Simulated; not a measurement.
# H₂Br (doublet): wave-function methods side by side at distance Br1–H2 along a hydrogen transfer = 1.499 Å, cc-pVDZ

How much of the correlation energy of H₂Br (doublet) does each wave-function method recover here?

Program: an electronic-structure code, Gaussian basis. Level of theory: cc-pVDZ, core rule «outside noble gas», up to 14 orbitals frozen. These are calculated values, not measurements.

Plan: UHF; CCSD(T) on ROHF; CCSD(T) on UHF; BCCD(T) on ROHF; CISD; CCSDT(Q) on ROHF; CCSDT(Q) on UHF; CISDTQ; CCSDTQ on ROHF; CCSDTQ on UHF; CASSCF and MRCISD+Q, 3 electrons in 3 orbitals; CASSCF and NEVPT2, 3 electrons in 3 orbitals; CASSCF and MRCISD+Q, 9 electrons in 6 orbitals; CASSCF and NEVPT2, 9 electrons in 6 orbitals; Full CI.

6 further runs of the same task are left out: 6 set aside as unsound or not needed.

### Step 1. The geometry

The geometry derives from fragments relaxed apart (PBE0/def2-TZVP) and kept rigid, so it is no stationary point. A hydrogen atom is moved between rigid fragments. No spin-orbit coupling is included. The filled d shell of Br may be among the frozen orbitals whatever the setting's name suggests; the logs give the count.

3 atoms, charge 0, spin multiplicity 2.

Atoms are counted from 1 here; the program's logs count them from 0.

Bond lengths: Br1–H2 1.499 Å.

In the tables R marks a restricted open-shell determinant and U an unrestricted one; 'pair' is the active space of 3 electrons in 3 orbitals; 'valence' is the active space of 9 electrons in 6 orbitals; energies count from the table's Hartree-Fock row.

### Step 2. UHF

in.yaml reads:

```yaml
crystal:
  periodic: [false, false, false]
  atoms:
    - {symbol: Br, position_ang: [0.000000, 0.000000, -1.313000]}
    - {symbol: H, position_ang: [0.000000, 0.000000, 0.186000]}
    - {symbol: H, position_ang: [0.000000, 0.000000, 1.127000]}
basis:
  gaussian: {orbitals: cc-pVDZ}
magnetization: {spin_polarized: true, initial_magnetization: 1}
hamiltonian: {xc: hf}
output: {orbitals: {seedname: orbitals}}
```

On the command line:

```bash
dft run in.yaml --threads 1 --pin off --events-out ev --progress --plain --max-ram 2560MiB --backend cpu
```

Log:

```text
Functional definition: HF
  name "HF"
  cite "Fock, Z. Phys. 61, 126 (1930) doi:10.1007/BF01340294"
  parent pbe
  exchange = exact_x
  correlation = 0
401 factors; integrals over basis functions are off by at most 1.3e-3 eV
mean field evaluation 1: about -70026.5728 eV, gradient 7.5e0 eV
mean field evaluation 2: about -70026.5739 eV, gradient 7.5e0 eV
mean field evaluation 4: about -70027.1834 eV, gradient 1.4e0 eV
mean field evaluation 8: about -70027.2137 eV, gradient 5.2e-4 eV
mean field -70027.21371709 eV, -2573.4526379529 hartree, gradient 1.4e-5 eV, S^2 0.783333; 0 other end points of the search recorded, 0 dependent functions left out
reference -70027.21371709 eV, -2573.4526379529 hartree; 19, 18 occupied and 18, 19 virtual orbitals, 401 factors
Total energy: -70027.21371709 eV, -2573.4526379529 hartree
```

Run time: 0.36 s. Hardware: 1 thread of AMD EPYC 7R13, shared host.

From the report: ⟨S²⟩ of the determinant 0.783 (pure doublet: 0.75).

### Step 3. CCSD(T) on ROHF

Changes to in.yaml since step 2:

```diff
@@ -8,4 +8,3 @@
   gaussian: {orbitals: cc-pVDZ}
-magnetization: {spin_polarized: true, initial_magnetization: 1}
-hamiltonian: {xc: hf}
-output: {orbitals: {seedname: orbitals}}
+magnetization: {spin_polarized: false, initial_magnetization: 1}
+correlation: {method: ccsd_t, electrons: outside_noble_gas}
```

The command is unchanged.

Log (excerpt; [...] marks lines left out):

```text
Functional definition: HF
  name "HF"
  cite "Fock, Z. Phys. 61, 126 (1930) doi:10.1007/BF01340294"
  parent pbe
[...]
401 factors; integrals over basis functions are off by at most 1.3e-3 eV
[...]
mean field -70026.96399936 eV, -2573.4434609956 hartree, gradient 2.7e-6 eV, S^2 0.750000; 3 other end points of the search recorded, 0 dependent functions left out
determinant -70026.96399936 eV, -2573.4434609956 hartree, with singles and doubles -70031.35428834 eV, -2573.6048011398 hartree
determinant -70024.97509538 eV, -2573.3703701222 hartree, with singles and doubles -70029.24614340 eV, -2573.5273282420 hartree
14 core orbitals not correlated: weight in the atoms' cores, before any rotation towards them, 1.000 or more for the frozen orbitals, at most 0.000 for the correlated occupied ones
reference -70026.96399936 eV, -2573.4434609956 hartree; 5, 4 occupied and 18, 19 virtual orbitals, 401 factors
second order -3.76985681 eV of doubles, -0.12268490 eV of singles
cycle   1  -4.39028250 eV  change    6.5e-6 eV  update   2.0e-4
[...]
cycle   4  -4.39023719 eV  change    1.0e-5 eV  update   7.7e-6
perturbative correction -0.06949349 eV, -0.0025538385 hartree
Total energy: -70031.42373004 eV, -2573.6073530751 hartree
```

Wall time 1.2 s (1 thread of AMD EPYC 7R13, shared host).

From the report: correlation -4.4597 eV; T1 0.024; largest double amplitude 0.07.

### Step 4. CCSD(T) on UHF

Changes to in.yaml since step 3:

```diff
@@ -8,3 +8,3 @@
   gaussian: {orbitals: cc-pVDZ}
-magnetization: {spin_polarized: false, initial_magnetization: 1}
+magnetization: {spin_polarized: true, initial_magnetization: 1}
 correlation: {method: ccsd_t, electrons: outside_noble_gas}
```

Launched as before.

Log (excerpt; [...] marks lines left out):

```text
Functional definition: HF
  name "HF"
  cite "Fock, Z. Phys. 61, 126 (1930) doi:10.1007/BF01340294"
  parent pbe
[...]
401 factors; integrals over basis functions are off by at most 1.3e-3 eV
[...]
mean field -70027.21371709 eV, -2573.4526379529 hartree, gradient 3.0e-6 eV, S^2 0.783333; 1 other end points of the search recorded, 0 dependent functions left out
determinant -70027.21371709 eV, -2573.4526379529 hartree, with singles and doubles -70031.36009944 eV, -2573.6050146937 hartree
determinant -70025.07713971 eV, -2573.3741201821 hartree, with singles and doubles -70029.25048284 eV, -2573.5274877136 hartree
14 core orbitals not correlated: weight in the atoms' cores, before any rotation towards them, 1.000 or more for the frozen orbitals, at most 0.000 for the correlated occupied ones
reference -70027.21371709 eV, -2573.4526379529 hartree; 5, 4 occupied and 18, 19 virtual orbitals, 401 factors
second order -3.60833225 eV of doubles, -0.00000000 eV of singles
cycle   1  -4.14660043 eV  change   -2.2e-4 eV  update   4.3e-4
[...]
cycle   6  -4.14674432 eV  change   -4.0e-6 eV  update   1.3e-6
perturbative correction -0.06405266 eV, -0.0023538917 hartree
Total energy: -70031.42451407 eV, -2573.6073818875 hartree
```

Run time: 1.1 s. Hardware: 1 thread of AMD EPYC 7R13, shared host.

From the report: ⟨S²⟩ of the determinant 0.783 (pure doublet: 0.75); correlation -4.2108 eV; T1 0.013; largest double amplitude 0.07.

### Step 5. BCCD(T) on ROHF

Changes to in.yaml since step 4:

```diff
@@ -8,3 +8,3 @@
   gaussian: {orbitals: cc-pVDZ}
-magnetization: {spin_polarized: true, initial_magnetization: 1}
-correlation: {method: ccsd_t, electrons: outside_noble_gas}
+magnetization: {spin_polarized: false, initial_magnetization: 1}
+correlation: {method: bccd_t, electrons: outside_noble_gas}
```

The command is unchanged.

Log (excerpt; [...] marks lines left out):

```text
Functional definition: HF
  name "HF"
  cite "Fock, Z. Phys. 61, 126 (1930) doi:10.1007/BF01340294"
  parent pbe
[...]
401 factors; integrals over basis functions are off by at most 1.3e-3 eV
[...]
mean field -70026.96399936 eV, -2573.4434609956 hartree, gradient 2.7e-6 eV, S^2 0.750000; 3 other end points of the search recorded, 0 dependent functions left out
determinant -70026.96399936 eV, -2573.4434609956 hartree, with singles and doubles -70031.35428834 eV, -2573.6048011398 hartree
determinant -70024.97509538 eV, -2573.3703701222 hartree, with singles and doubles -70029.24614340 eV, -2573.5273282420 hartree
14 core orbitals not correlated: weight in the atoms' cores, before any rotation towards them, 1.000 or more for the frozen orbitals, at most 0.000 for the correlated occupied ones
reference -70026.96399936 eV, -2573.4434609956 hartree; 5, 4 occupied and 18, 19 virtual orbitals, 401 factors
second order -3.76985681 eV of doubles, -0.12268490 eV of singles
cycle   1  -4.39725682 eV  change   -7.0e-3 eV  update   5.6e-3
[...]
cycle   8  -4.39364773 eV  change   -4.8e-6 eV  update   4.4e-6
perturbative correction -0.06626083 eV, -0.0024350405 hartree
Total energy: -70031.42390793 eV, -2573.6073596122 hartree
```

Run time: 1.4 s. Hardware: 1 thread of AMD EPYC 7R13, shared host.

From the report: correlation -4.4599 eV; largest double amplitude 0.07.

### Step 6. CISD

Changes to in.yaml since step 5:

```diff
@@ -9,2 +9,2 @@
 magnetization: {spin_polarized: false, initial_magnetization: 1}
-correlation: {method: bccd_t, electrons: outside_noble_gas}
+correlation: {active_space: {ras: {orbitals: [4, 1, 18], electrons: 9, max_holes: 2, max_particles: 2}, fixed_orbitals: true}}
```

The command is unchanged.

Log:

```text
Functional definition: HF
  name "HF"
  cite "Fock, Z. Phys. 61, 126 (1930) doi:10.1007/BF01340294"
  parent pbe
  exchange = exact_x
  correlation = 0
401 factors; integrals over basis functions are off by at most 1.3e-3 eV
mean field evaluation 1: about -70026.5422 eV, gradient 8.5e0 eV
mean field evaluation 2: about -70026.5433 eV, gradient 8.5e0 eV
mean field evaluation 4: about -70026.9450 eV, gradient 1.0e0 eV
mean field evaluation 8: about -70026.9635 eV, gradient 1.2e-1 eV
mean field evaluation 16: about -70024.9634 eV, gradient 1.5e0 eV
mean field evaluation 32: about -70024.9634 eV, gradient 1.5e0 eV
mean field -70026.96399936 eV, -2573.4434609956 hartree, gradient 2.7e-6 eV, S^2 0.750000; 3 other end points of the search recorded, 0 dependent functions left out
reference -70026.96399936 eV, -2573.4434609956 hartree; 19, 18 occupied and 18, 19 virtual orbitals, 401 factors
state -70031.15613242 eV, -2573.5975190438 hartree
Total energy: -70031.15613242 eV, -2573.5975190438 hartree
```

Wall time 1 s (1 thread of AMD EPYC 7R13, shared host).

From the report: 3,800 determinants.

### Step 7. CCSDT(Q) on ROHF

Changes to in.yaml since step 6:

```diff
@@ -9,2 +9,2 @@
 magnetization: {spin_polarized: false, initial_magnetization: 1}
-correlation: {active_space: {ras: {orbitals: [4, 1, 18], electrons: 9, max_holes: 2, max_particles: 2}, fixed_orbitals: true}}
+correlation: {method: ccsdt_q, electrons: outside_noble_gas}
```

The command is unchanged.

Log (excerpt; [...] marks lines left out):

```text
Functional definition: HF
  name "HF"
  cite "Fock, Z. Phys. 61, 126 (1930) doi:10.1007/BF01340294"
  parent pbe
[...]
655 factors; integrals over basis functions are off by at most 1.5e-7 eV
[...]
mean field -70026.96401981 eV, -2573.4434617468 hartree, gradient 3.8e-6 eV, S^2 0.750000; 3 other end points of the search recorded, 0 dependent functions left out
determinant -70026.96401981 eV, -2573.4434617468 hartree, with singles and doubles -70031.35430300 eV, -2573.6048016782 hartree
determinant -70024.97511378 eV, -2573.3703707985 hartree, with singles and doubles -70029.24615873 eV, -2573.5273288055 hartree
14 core orbitals not correlated: weight in the atoms' cores, before any rotation towards them, 1.000 or more for the frozen orbitals, at most 0.000 for the correlated occupied ones
reference -70026.96401981 eV, -2573.4434617468 hartree; 5, 4 occupied and 18, 19 virtual orbitals, 655 factors
second order -3.76985955 eV of doubles, -0.12268485 eV of singles
cycle   1  -4.25751622 eV  change   -3.6e-1 eV  update   4.7e-2
[...]
cycle  12  -4.46873535 eV  change   -3.8e-7 eV  update   5.7e-7
perturbative correction -0.00660975 eV, -0.0002429037 hartree
Total energy: -70031.43936490 eV, -2573.6079276456 hartree
```

It took 5.5 s on 1 thread of AMD EPYC 7R13, shared host.

From the report: correlation -4.4753 eV; T1 0.024; largest double amplitude 0.07.

### Step 8. CCSDT(Q) on UHF

Changes to in.yaml since step 7:

```diff
@@ -8,3 +8,3 @@
   gaussian: {orbitals: cc-pVDZ}
-magnetization: {spin_polarized: false, initial_magnetization: 1}
+magnetization: {spin_polarized: true, initial_magnetization: 1}
 correlation: {method: ccsdt_q, electrons: outside_noble_gas}
```

Launched as before.

Log (excerpt; [...] marks lines left out):

```text
Functional definition: HF
  name "HF"
  cite "Fock, Z. Phys. 61, 126 (1930) doi:10.1007/BF01340294"
  parent pbe
[...]
655 factors; integrals over basis functions are off by at most 1.5e-7 eV
[...]
mean field -70027.21373769 eV, -2573.4526387099 hartree, gradient 1.4e-6 eV, S^2 0.783333; 1 other end points of the search recorded, 0 dependent functions left out
determinant -70027.21373769 eV, -2573.4526387099 hartree, with singles and doubles -70031.36011407 eV, -2573.6050152312 hartree
determinant -70025.07715850 eV, -2573.3741208728 hartree, with singles and doubles -70029.25049816 eV, -2573.5274882764 hartree
14 core orbitals not correlated: weight in the atoms' cores, before any rotation towards them, 1.000 or more for the frozen orbitals, at most 0.000 for the correlated occupied ones
reference -70027.21373769 eV, -2573.4526387099 hartree; 5, 4 occupied and 18, 19 virtual orbitals, 655 factors
second order -3.60833398 eV of doubles, -0.00000000 eV of singles
cycle   1  -3.99354228 eV  change   -3.9e-1 eV  update   4.8e-2
[...]
cycle  13  -4.22003233 eV  change   -4.8e-7 eV  update   3.3e-7
perturbative correction -0.00622715 eV, -0.0002288437 hartree
Total energy: -70031.43999718 eV, -2573.6079508814 hartree
```

Run time: 4.6 s. Hardware: 1 thread of AMD EPYC 7R13, shared host.

From the report: ⟨S²⟩ of the determinant 0.783 (pure doublet: 0.75); correlation -4.2263 eV; T1 0.013; largest double amplitude 0.07.

### Step 9. CISDTQ

Changes to in.yaml since step 8:

```diff
@@ -8,3 +8,3 @@
   gaussian: {orbitals: cc-pVDZ}
-magnetization: {spin_polarized: true, initial_magnetization: 1}
-correlation: {method: ccsdt_q, electrons: outside_noble_gas}
+magnetization: {spin_polarized: false, initial_magnetization: 1}
+correlation: {active_space: {ras: {orbitals: [4, 1, 18], electrons: 9, max_holes: 4, max_particles: 4}, fixed_orbitals: true}}
```

On the command line:

```bash
dft run in.yaml --threads 2 --pin off --events-out ev --progress --plain --max-ram 15360MiB --backend cuda --devices 0, --max-vram 18GiB
```

Log:

```text
Functional definition: HF
  name "HF"
  cite "Fock, Z. Phys. 61, 126 (1930) doi:10.1007/BF01340294"
  parent pbe
  exchange = exact_x
  correlation = 0
401 factors; integrals over basis functions are off by at most 1.3e-3 eV
mean field evaluation 1: about -70026.5422 eV, gradient 8.5e0 eV
mean field evaluation 2: about -70026.5433 eV, gradient 8.5e0 eV
mean field evaluation 4: about -70026.9447 eV, gradient 1.0e0 eV
mean field evaluation 8: about -70026.9635 eV, gradient 1.2e-1 eV
mean field evaluation 16: about -70024.9634 eV, gradient 1.5e0 eV
mean field evaluation 32: about -70024.9634 eV, gradient 1.5e0 eV
mean field -70026.96399936 eV, -2573.4434609956 hartree, gradient 2.7e-6 eV, S^2 0.750000; 3 other end points of the search recorded, 0 dependent functions left out
reference -70026.96399936 eV, -2573.4434609956 hartree; 19, 18 occupied and 18, 19 virtual orbitals, 401 factors
state -70031.43300922 eV, -2573.6076940785 hartree
Total energy: -70031.43300922 eV, -2573.6076940785 hartree
```

Wall time 3.2 s (1 × H100 (card shared with other runs) with 2 threads of AMD EPYC 7R13, shared host); peak host memory 0.8 GiB.

From the report: 937,310 determinants.

### Step 10. CCSDTQ on ROHF

Changes to in.yaml since step 9:

```diff
@@ -9,2 +9,2 @@
 magnetization: {spin_polarized: false, initial_magnetization: 1}
-correlation: {active_space: {ras: {orbitals: [4, 1, 18], electrons: 9, max_holes: 4, max_particles: 4}, fixed_orbitals: true}}
+correlation: {method: ccsdtq, electrons: outside_noble_gas}
```

The command is unchanged.

Log (excerpt; [...] marks lines left out):

```text
Functional definition: HF
  name "HF"
  cite "Fock, Z. Phys. 61, 126 (1930) doi:10.1007/BF01340294"
  parent pbe
[...]
655 factors; integrals over basis functions are off by at most 1.5e-7 eV
[...]
mean field -70026.96401981 eV, -2573.4434617468 hartree, gradient 3.8e-6 eV, S^2 0.750000; 3 other end points of the search recorded, 0 dependent functions left out
determinant -70026.96401981 eV, -2573.4434617468 hartree, with singles and doubles -70031.35430195 eV, -2573.6048016399 hartree
determinant -70024.97511378 eV, -2573.3703707985 hartree, with singles and doubles -70029.24615768 eV, -2573.5273287667 hartree
14 core orbitals not correlated: weight in the atoms' cores, before any rotation towards them, 1.000 or more for the frozen orbitals, at most 0.000 for the correlated occupied ones
reference -70026.96401981 eV, -2573.4434617468 hartree; 5, 4 occupied and 18, 19 virtual orbitals, 655 factors
second order -3.76985955 eV of doubles, -0.12268485 eV of singles
cycle   1  -4.25751721 eV  change   -3.6e-1 eV  update   4.7e-2
[...]
cycle  12  -4.47566573 eV  change   -7.2e-8 eV  update   9.9e-7
Total energy: -70031.43968554 eV, -2573.6079394288 hartree
```

It took 12 s on 1 × H100 (card shared with other runs) with 2 threads of AMD EPYC 7R13, shared host; peak host memory 0.84 GiB.

From the report: correlation -4.4757 eV; T1 0.024; largest double amplitude 0.07.

### Step 11. CCSDTQ on UHF

Changes to in.yaml since step 10:

```diff
@@ -8,3 +8,3 @@
   gaussian: {orbitals: cc-pVDZ}
-magnetization: {spin_polarized: false, initial_magnetization: 1}
+magnetization: {spin_polarized: true, initial_magnetization: 1}
 correlation: {method: ccsdtq, electrons: outside_noble_gas}
```

Same command.

Log (excerpt; [...] marks lines left out):

```text
Functional definition: HF
  name "HF"
  cite "Fock, Z. Phys. 61, 126 (1930) doi:10.1007/BF01340294"
  parent pbe
[...]
655 factors; integrals over basis functions are off by at most 1.5e-7 eV
[...]
mean field -70027.21373769 eV, -2573.4526387099 hartree, gradient 1.4e-6 eV, S^2 0.783333; 1 other end points of the search recorded, 0 dependent functions left out
determinant -70027.21373769 eV, -2573.4526387099 hartree, with singles and doubles -70031.36011266 eV, -2573.6050151793 hartree
determinant -70025.07715850 eV, -2573.3741208728 hartree, with singles and doubles -70029.25049733 eV, -2573.5274882459 hartree
14 core orbitals not correlated: weight in the atoms' cores, before any rotation towards them, 1.000 or more for the frozen orbitals, at most 0.000 for the correlated occupied ones
reference -70027.21373769 eV, -2573.4526387099 hartree; 5, 4 occupied and 18, 19 virtual orbitals, 655 factors
second order -3.60833398 eV of doubles, -0.00000000 eV of singles
cycle   1  -3.99354320 eV  change   -3.9e-1 eV  update   4.8e-2
[...]
cycle  13  -4.22665309 eV  change   -5.5e-7 eV  update   8.0e-7
Total energy: -70031.44039079 eV, -2573.6079653462 hartree
```

Wall time 11 s (1 × H100 (card shared with other runs) with 2 threads of AMD EPYC 7R13, shared host); peak host memory 0.85 GiB.

From the report: ⟨S²⟩ of the determinant 0.783 (pure doublet: 0.75); correlation -4.2267 eV; T1 0.013; largest double amplitude 0.07.

### Step 12. CASSCF and MRCISD+Q, 3 electrons in 3 orbitals

Changes to in.yaml since step 11:

```diff
@@ -8,3 +8,3 @@
   gaussian: {orbitals: cc-pVDZ}
-magnetization: {spin_polarized: true, initial_magnetization: 1}
-correlation: {method: ccsdtq, electrons: outside_noble_gas}
+magnetization: {spin_polarized: false, initial_magnetization: 1}
+correlation: {method: fic_mrcisd_q, electrons: outside_noble_gas, active_space: {window: {electrons: 3, orbitals: 3}}}
```

On the command line:

```bash
dft run in.yaml --threads 1 --pin off --events-out ev --progress --plain --max-ram 2560MiB --backend cpu
```

Log (excerpt; [...] marks lines left out):

```text
Functional definition: HF
  name "HF"
  cite "Fock, Z. Phys. 61, 126 (1930) doi:10.1007/BF01340294"
  parent pbe
[...]
401 factors; integrals over basis functions are off by at most 1.3e-3 eV
[...]
mean field -70026.96399936 eV, -2573.4434609956 hartree, gradient 2.7e-6 eV, S^2 0.750000; 3 other end points of the search recorded, 0 dependent functions left out
reference -70026.96399936 eV, -2573.4434609956 hartree; 19, 18 occupied and 18, 19 virtual orbitals, 401 factors
state -70027.63902282 eV, -2573.4682676500 hartree
contracted CI cycle   1: correlation 0.00000000 eV, 0.0000000000 hartree, residual 1.54e1 eV
contracted CI cycle   2: correlation -3.51620470 eV, -0.1292181394 hartree, residual 2.12e0 eV
contracted CI cycle   3: correlation -3.58638172 eV, -0.1317970972 hartree, residual 5.08e-1 eV
contracted CI cycle   4: correlation -3.59045105 eV, -0.1319466423 hartree, residual 1.30e-1 eV
[...]
contracted CI cycle   5: correlation -4.01184041 eV, -0.1474324156 hartree, residual 7.53e-2 eV
contracted CI cycle   6: correlation -4.01196483 eV, -0.1474369882 hartree, residual 2.37e-2 eV
contracted CI cycle   7: correlation -4.01197520 eV, -0.1474373691 hartree, residual 6.93e-3 eV
contracted CI cycle   8: correlation -4.01197605 eV, -0.1474374006 hartree, residual 1.98e-3 eV
contracted CI cycle   9: correlation -4.01197612 eV, -0.1474374031 hartree, residual 5.49e-4 eV
state -70027.13906632 eV, -2573.4498945875 hartree; corrected -70031.44158864 eV, -2573.6080093665 hartree
state -70027.13906632 eV, -2573.4498945875 hartree; corrected -70031.44158864 eV, -2573.6080093665 hartree
the orbitals are reached from a further start. From the first start the search ends at -70027.63901442 eV, -2573.4682673416 hartree
WARN: the results are in doubt because another end's mean lies 0.500 eV lower, and its corrected mean 0.002 eV higher
Total energy: -70031.44158864 eV, -2573.6080093665 hartree
In doubt: another end's mean lies 0.500 eV lower, and its corrected mean 0.002 eV higher
```

It took 2 s on 1 thread of AMD EPYC 7R13, shared host.

From the report: 4 determinants; active occupations 1.99, 1.00, 0.01. The program marks this result as in doubt; its last lines say why.

[end of part 1 of 2]
